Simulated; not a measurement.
# TiTeS (P3m1): a series of runs

One crystal, TiTeS, is run at these levels: LDA, PBE, PBEsol, RPBE; tasks: relaxation of cell and atoms.

Everything below comes from runs of the program. Logs are shortened: lines on timing, memory, paths and dates and some standing lists are left out, and cuts for length are marked.

## 1. The crystal as given

Symmetry: P3m1, No. 156, trigonal system. The conventional cell has a = 3.604 Å, b = 3.604 Å, c = 6.526 Å, α = 90.00°, β = 90.00°, γ = 120.00°. Te (site symmetry 3m) is surrounded by 3 Ti at 2.80 Å. Ti (site symmetry 3m) has 3 S at 2.41 Å as nearest neighbours. S (site symmetry 3m) is surrounded by 3 Ti at 2.41 Å.

The cell comes from a database or a generator and needn't be the stable form of this composition.

## 2. Relaxation of cell and atoms, LDA

Input file input.yaml:

```yaml
crystal:
  lattice:
    - [3.6035012298, 0.0, 0.0]
    - [-1.8017506149, 3.1207236076, 0.0]
    - [0.0, 0.0, 6.5255863808]
  atoms:
    - { symbol: Te, position: [0.0, 0.0, 0.7470097] }
    - { symbol: Ti, position: [0.3333333333, 0.6666666667, 0.03326523] }
    - { symbol: S, position: [0.6666666667, 0.3333333333, 0.21972407] }
hamiltonian:
  xc: lda
  pseudopotentials: { kind: paw }
kpoints:
  mp_grid: { grid: [9, 9, 4] }
scf:
  occupations: { method: fermi_dirac, width: 0.05 }
output:
  forces: true
  stress: true
  eigenvalues: true
relax:
  f_tol: 0.01
  max_steps: 40
  cell: { stress_tol: 0.05 }
```

Potentials or basis: built-in PAW.

Started as:

```
$ dft run input.yaml --threads 2 --pin off --max-ram 5632MiB --backend cpu --events-out ev --progress --plain --runs-dir out
```

Output:

```text
Warning: RAYON_NUM_THREADS=2 ignored (pool sized by the plan → 2); use --threads N
Engine: dft, aarch64-unknown-linux-gnu
Pseudopotentials: kind: paw
Pseudopotential: Te, paw, valence charge 16, recommended cutoff 420 eV (normal), Te.paw
Pseudopotential: Ti, paw, valence charge 12, recommended cutoff 420 eV (normal), Ti.paw
Pseudopotential: S, paw, valence charge 6, recommended cutoff 420 eV (normal), S.paw
Functional definition: SPW92
  exchange = slater_x
  correlation = pw_c
Crystal: 3 atoms, lattice volume = 73.384 Å³
Basis set: ecut = 420 eV, 1401 PW (Γ)
Bands: 21, of which v1, the nominal top of the filled ones, is band 17 counted from 1 (16 counted from 0)
Symmetry: 6 space group operations
Space group: P3m1 (ITA 156), of the structure as read, at distance tolerance 4.2e-5 Å
k-points: 43 of 324 (time reversal used)
Non-local potential: Te, projectors of the file, l = 0: 2, l = 1: 2, l = 2: 2, l = 3: 2
Non-local potential: Ti, projectors of the file, l = 0: 3, l = 1: 2, l = 2: 3, l = 3: 1
Non-local potential: S, projectors of the file, l = 0: 2, l = 1: 2, l = 2: 2
PAW form: soft (Blöchl's): semilocal exchange-correlation on the pseudo side does not see the compensation charge
PAW frozen core: Te, regenerated for the run's functional, and the local potential with it (the file was generated under x = pbe(κ = 0.804, μ = 0.2195149727645171), c = pbe(β = 0.06672455060314922))
PAW frozen core: Ti, regenerated for the run's functional, and the local potential with it (the file was generated under x = pbe(κ = 0.804, μ = 0.2195149727645171), c = pbe(β = 0.06672455060314922))
PAW frozen core: S, regenerated for the run's functional, and the local potential with it (the file was generated under x = pbe(κ = 0.804, μ = 0.2195149727645171), c = pbe(β = 0.06672455060314922))
PAW one-centre angular grid: Te, 590 points (default); XC on 64 Gauss nodes
PAW one-centre angular grid: Ti, 590 points (default); XC on 64 Gauss nodes
PAW one-centre angular grid: S, 110 points (default); XC on 64 Gauss nodes
Initial density: superposition of atomic densities (neutral atoms: chi_scale 0, normalization atom), corrected by the library's trained network
Initial wavefunctions: pseudopotential atomic-orbital guess
Functional: x = slater, c = lda
SCF iter   1: F=—  HF=-10150.154137 eV  |F-HF|=—  |Δ(HF+E_count)|=         —  Δρ=7.13e-3  dr2=7.68e-2  ethr=1.77e-3  ⟨swp⟩=5.8  Hψ=4390  notcnv=0
preconditioner: auto → LDOS  [metal: Δε(μ)=0.136 eV  Ē_g=6.451 eV  σ=0.050 eV  W_gap=0.44  n_scr=22 (ndim 8)  ℏωp=17.3 eV  f_vac=0.043  D(μ)=0.95/eV (n_scr^D=2)  β→1.0]
SCF iter   2: F=—  HF=-10150.147850 eV  |F-HF|=—  |Δ(HF+E_count)|=   6.29e-3  Δρ=4.23e-3  dr2=4.10e-2  ethr=2.26e-4  ⟨swp⟩=3.1  Hψ=1753  notcnv=0
SCF iter   3: F=—  HF=-10150.139377 eV  |F-HF|=—  |Δ(HF+E_count)|=   8.47e-3  Δρ=8.68e-4  dr2=1.05e-3  ethr=1.21e-4  ⟨swp⟩=2.0  Hψ=1389  notcnv=0
SCF iter   4: F=—  HF=-10150.139135 eV  |F-HF|=—  |Δ(HF+E_count)|=   2.42e-4  Δρ=2.30e-4  dr2=4.71e-5  ethr=3.08e-6  ⟨swp⟩=2.0  Hψ=1587  notcnv=0
SCF iter   5: F=—  HF=-10150.139124 eV  |F-HF|=—  |Δ(HF+E_count)|=   1.14e-5  Δρ=4.15e-5  dr2=1.04e-6  ethr=1.39e-7  ⟨swp⟩=2.0  Hψ=1587  notcnv=0
SCF iter   6: F=-10150.139124 eV  HF=-10150.139124 eV  |F-HF|=5.10e-8  |Δ(HF+E_count)|=   7.22e-8  Δρ=1.17e-5  dr2=9.82e-8  ethr=2.94e-10  ⟨swp⟩=6.6  Hψ=4048  notcnv=0
SCF 1 converged in 6 iterations: F = -10150.139124 eV  dr2 = 9.82e-8
relax step   1: F+E_penalty+E_count = -10150.13912358 eV  Δ(F+E_penalty+E_count) = +0.000e0 eV  max|allowed force component| = 3.942e-1 eV/Å  Δτ_max = 0.0000 Å  P = -4.750 GPa  Ω = 73.384 Å³  (6 SCF iters, dr2 threshold 1.00e-7 eV, accepted)
Crystal: 3 atoms, lattice volume = 64.019 Å³
Basis set: ecut = 420 eV, 1269 PW (Γ)
Initial density: handed on by an earlier stage of this run
[... 47 lines left out ...]
relax step   5: F+E_penalty+E_count = -10150.25682000 eV  Δ(F+E_penalty+E_count) = -1.756e-4 eV  max|allowed force component| = 7.181e-3 eV/Å  Δτ_max = 0.0065 Å  P = +0.061 GPa  Ω = 63.696 Å³  energy of the carried Pulay correction = +1.961e-3 eV  (6 SCF iters, dr2 threshold 3.87e-8 eV, accepted)
Crystal: 3 atoms, lattice volume = 63.790 Å³
iter 1 solved again at ethr=3.80e-7 eV; its pass at ethr=3.10e-3 eV (dr2=1.29e-4 eV) is discarded
SCF iter   1: F=—  HF=-10150.256833 eV  |F-HF|=—  |Δ(HF+E_count)|=         —  Δρ=2.45e-4  dr2=1.24e-4  ethr=3.80e-7  ⟨swp⟩=2.0  Hψ=4932  notcnv=0
preconditioner: auto → Kerker (q_TF=auto, 2.457 Å⁻¹)  [metal: Δε(μ)=0.031 eV  Ē_g=6.880 eV  σ=0.050 eV  W_gap=0.15  n_scr=22 (ndim 8)  ℏωp=18.6 eV  f_vac=0.006  D(μ)=1.66/eV (n_scr^D=10)]
SCF iter   2: F=—  HF=-10150.256826 eV  |F-HF|=—  |Δ(HF+E_count)|=   6.46e-6  Δρ=1.18e-4  dr2=3.76e-5  ethr=3.64e-7  ⟨swp⟩=1.0  Hψ=903  notcnv=0
SCF iter   3: F=—  HF=-10150.256820 eV  |F-HF|=—  |Δ(HF+E_count)|=   5.96e-6  Δρ=2.31e-5  dr2=2.02e-6  ethr=1.11e-7  ⟨swp⟩=1.7  Hψ=944  notcnv=0
SCF iter   4: F=—  HF=-10150.256814 eV  |F-HF|=—  |Δ(HF+E_count)|=   6.81e-6  Δρ=1.19e-5  dr2=2.06e-7  ethr=5.94e-9  ⟨swp⟩=2.0  Hψ=1121  notcnv=0
iter 5 did not close the SCF: its close was put off for the readings that it lacked (scf_convergence_deferred on its scf_iter line)
SCF iter   5: F=-10150.256813 eV  HF=-10150.256813 eV  |F-HF|=4.27e-9  |Δ(HF+E_count)|=   5.34e-8  Δρ=2.76e-6  dr2=8.76e-9  ethr=6.07e-10  ⟨swp⟩=2.1  Hψ=1218  notcnv=0
SCF iter   6: F=-10150.256813 eV  HF=-10150.256813 eV  |F-HF|=8.33e-10  |Δ(HF+E_count)|=   1.52e-9  Δρ=1.10e-6  dr2=1.15e-9  ethr=2.58e-11  ⟨swp⟩=2.7  Hψ=3684  notcnv=0
SCF 6 converged in 6 iterations: F = -10150.256813 eV  dr2 = 1.15e-9
relax step   6: F+E_penalty+E_count = -10150.25681345 eV  Δ(F+E_penalty+E_count) = +6.547e-6 eV  max|allowed force component| = 6.705e-3 eV/Å  Δτ_max = 0.0014 Å  P = -0.027 GPa  Ω = 63.790 Å³  energy of the carried Pulay correction = +1.940e-3 eV  (6 SCF iters, dr2 threshold 1.72e-8 eV, accepted)
Initial wavefunctions: pseudopotential atomic-orbital guess (no wavefunctions were taken with the density)
iter 1 solved again at ethr=1.38e-7 eV; its pass at ethr=3.10e-3 eV (dr2=4.71e-5 eV) is discarded
SCF iter   1: F=—  HF=-10150.255413 eV  |F-HF|=—  |Δ(HF+E_count)|=         —  Δρ=1.16e-4  dr2=1.16e-6  ethr=1.38e-7  ⟨swp⟩=3.2  Hψ=6668  notcnv=0
preconditioner: auto → Kerker (q_TF=auto, 2.457 Å⁻¹)  [metal: Δε(μ)=0.031 eV  Ē_g=6.878 eV  σ=0.050 eV  W_gap=0.15  n_scr=22 (ndim 8)  ℏωp=18.6 eV  f_vac=0.006  D(μ)=1.66/eV (n_scr^D=10)]
SCF iter   2: F=—  HF=-10150.255411 eV  |F-HF|=—  |Δ(HF+E_count)|=   2.38e-6  Δρ=6.15e-5  dr2=4.52e-7  ethr=3.40e-9  ⟨swp⟩=2.1  Hψ=1459  notcnv=0
SCF iter   3: F=—  HF=-10150.255411 eV  |F-HF|=—  |Δ(HF+E_count)|=   1.74e-7  Δρ=1.05e-5  dr2=2.87e-8  ethr=1.33e-9  ⟨swp⟩=2.0  Hψ=1143  notcnv=0
SCF iter   4: F=—  HF=-10150.255411 eV  |F-HF|=—  |Δ(HF+E_count)|=   3.22e-9  Δρ=1.16e-6  dr2=1.35e-9  ethr=8.43e-11  ⟨swp⟩=2.0  Hψ=1118  notcnv=0
SCF iter   5: F=—  HF=-10150.255411 eV  |F-HF|=—  |Δ(HF+E_count)|=  3.46e-10  Δρ=2.02e-7  dr2=1.21e-10  ethr=3.96e-12  ⟨swp⟩=2.9  Hψ=1634  notcnv=0
SCF iter   6: F=-10150.255411 eV  HF=-10150.255411 eV  |F-HF|=9.09e-12  |Δ(HF+E_count)|=  2.00e-11  Δρ=8.45e-8  dr2=1.64e-11  ethr=1.00e-12  ⟨swp⟩=6.8  Hψ=4361  notcnv=0
SCF 7 converged in 6 iterations: F = -10150.255411 eV  dr2 = 1.64e-11
relax step   7: F+E_penalty+E_count = -10150.25541116 eV  Δ(F+E_penalty+E_count) = +1.402e-3 eV  max|allowed force component| = 6.728e-3 eV/Å  Δτ_max = 0.0000 Å  P = -0.041 GPa  Ω = 63.790 Å³  stress off target by 4.80e-2 GPa  SCF on the basis re-selected at this cell (its energy is not comparable with the rows above)  (6 SCF iters)
basis re-selected at this cell: Δ(F+E_penalty+E_count) = +1.402e-3 eV, ΔP = -0.014 GPa vs the last step (what re-selecting the basis moved, of the pressure what is left beyond the Pulay correction that the steps carried, after the strain that the cell walked since its last selection, with what the two solves' SCF thresholds leave and, on support functions, any second-order correction that the steps lacked; it is no measure of the basis error at this ecutwfc). The dense FFT grid was sized anew with the basis: this SCF ran on 24×24×45 points, the steps before it on 25×25×45, so part of this shift can come from that change (see relax.cell in the input reference). This SCF's stress stands 4.80e-2 GPa from its target on what of the cell is left free (relax.cell.stress_tol is 5.00e-2 GPa) and its largest allowed force component is 6.73e-3 eV/Å (relax.f_tol is 1.00e-2 eV/Å): within both
SCF converged after 6 iterations
Free energy (F): -10150.255411 eV
Harris-Foulkes:  -10150.255411 eV  (|F-HF|=9.09e-12)
Internal energy: -10150.242686 eV  (E = F + TS)
E sigma→0 (E₀):  -10150.249048 eV
Entropy (-TS):   -0.012726 eV (-4.242 meV/atom)
Fermi energy:    10.327159 eV
--- Per-component energies (eV) ---
  E_band       = -413.703825
  E_kinetic    = 564.289405
  E_local      = -2517.456174  (includes V_loc(G=0)·N_el)
  E_nonlocal   = -263.714713
  E_hartree    = 1339.750110
  E_xc         = -318.850211
  E_vxc        = -316.933422  (∫ρ·V_xc dr)
  E_paw        = -6077.719846  (= ΣΔE_a)
  E_vpaw       = -559.389182  (= ΣTr[D̂ρ^β])
  E_aug_tail   = -0.000088  (compensation charges beyond the density's cutoff)
  E_ewald      = -2877.698976
  E_core_change = 1.157809  (= ΣΔE_core)
  E_smearing   = -0.012726  (= −TS)
  E_closure    = -0.000000  (closes the sum)
  Σ components = -10150.255411   (vs F -10150.255411, Δ=0.00e0)
--- Forces (eV/Å), atoms counted from 1 ---
  atom   1  Te     0.00000000    -0.00000000     0.00042576
  atom   2  Ti    -0.00000000     0.00000000     0.00629054
  atom   3  S     -0.00000000     0.00000000    -0.00673381
  max |Σ_I F_I| component: 1.75e-5 eV/Å
--- Stress (GPa, compression-positive) ---
       -0.037901      -0.000000       0.000000
       -0.000000      -0.037901       0.000000
        0.000000       0.000000      -0.048011
  P = ⅓ Tr σ = -0.0413 GPa (-0.413 kbar)
--- Band table (eV; the first three rows and the last of 43) ---
  k-point 0: bands = ["-46.5196", "-26.2623", "-26.2623", "-26.1954", "-26.1954", "-26.1785", "-23.0783", "-23.0762", "-23.0762", "-3.5705", "-1.7025", "4.3931", "7.3489", "7.3489", "9.5562", "10.6742", "10.6742", "11.4369", "11.6254", "11.6254", "13.8822"]
  k-point 1: bands = ["-46.5196", "-26.2622", "-26.2622", "-26.1953", "-26.1953", "-26.1785", "-23.0784", "-23.0762", "-23.0762", "-3.4430", "-1.9577", "5.0091", "7.3631", "7.3631", "8.5338", "10.6670", "10.6670", "11.4993", "11.4993", "11.6094", "14.0872"]
  k-point 2: bands = ["-46.5196", "-26.2622", "-26.2622", "-26.1953", "-26.1953", "-26.1785", "-23.0784", "-23.0762", "-23.0762", "-3.2664", "-2.2510", "6.1317", "7.1358", "7.3776", "7.3776", "10.6600", "10.6600", "11.3864", "11.3864", "11.6951", "14.2866"]
  k-point 42: bands = ["-46.5082", "-26.2507", "-26.2475", "-26.2040", "-26.2026", "-26.1650", "-23.1602", "-23.1531", "-23.0440", "-2.1839", "-0.0144", "5.4940", "5.5760", "6.1022", "6.6041", "8.0438", "8.1628", "11.2275", "11.2916", "11.3606", "13.2004"]
--- Relaxed structure (6 steps of the walk, 6 accepted, 1 SCFs on fresh bases) ---
  F+E_penalty+E_count = -10150.25541116 eV   max|allowed force component| = 6.728e-3 eV/Å   (the final SCF, on the basis selected at the relaxed cell)
  cell:  # Å, volume = 63.7897 Å³
    - [3.4792991437308203, -4.5964005225444215e-18, 1.3607067809030245e-17]
    - [-1.7396495718654101, 3.0131614458363356, -6.803533904515115e-18]
    - [2.464106176586658e-17, 1.1257055008947959e-32, 6.084663285898804]
  atoms:
    - { symbol: Te, position: [1.4263116737301335e-18, -7.122848491748449e-34, 0.7257268103457356] }
    - { symbol: Ti, position: [0.33333333333333326, 0.6666666666666665, 0.03409049195490745] }
    - { symbol: S, position: [0.6666666666666666, 0.33333333333333326, 0.24018169769935688] }
```

It took 29 s on 2 threads of Arm Neoverse V1, shared host; peak memory 0.42 GiB.

Results:

```yaml
Free_energy: -10150.2554 eV
Relaxed_volume: 21.26 Å³/atom
Relaxed_cell: a = 3.479 Å, b = 3.479 Å, c = 6.085 Å, α = 90.00°, β = 90.00°, γ = 120.00°
Space_group_after_relaxing_to_0.05_Å: P3m1 (No. 156)
Energy_gained_by_relaxing: 38.8 meV/atom
Ionic_steps: 7
Pressure_after_relaxing: 0.0 GPa
Largest_force_after_relaxing: 0.007 eV/Å
Band_gap_on_the_k_mesh: none (metal or under the smearing width)
```

Forces on the atoms (eV/Å):
```
Te   0.000  0.000  0.000
Ti   0.000  0.000  0.006
S    0.000  0.000 -0.007
```

Step by step:
| step | energy change (eV) | largest force (eV/Å) | volume (Å³) |
| --- | --- | --- | --- |
| 1 | 0.0000 | 0.3942 | 73.38 |
| 2 | -0.1073 | 0.1499 | 64.02 |
| 3 | -0.1161 | 0.1145 | 63.61 |
| 4 | -0.1175 | 0.0136 | 64.01 |
| 5 | -0.1177 | 0.0072 | 63.70 |
| 6 | -0.1177 | 0.0067 | 63.79 |
| 7 | -0.1163 | 0.0067 | 63.79 |

Final structure:
```
Te Ti S
1.0
     3.47930    0.00000    0.00000
    -1.73965    3.01316    0.00000
     0.00000    0.00000    6.08466
Te Ti S
1 1 1
Direct
  0.00000 0.00000 0.72573
  0.33333 0.66667 0.03409
  0.66667 0.33333 0.24018
```

Caveat: the plane-wave basis is chosen anew once the cell has moved, so the energies of steps on either side of that aren't comparable; the PAW data sets come from PBE, with cores solved anew for the run's functional, which leaves a small shift of forces and pressure. The run has no spin-orbit coupling, so splittings on Te are missing.

[end of part 1 of 2]
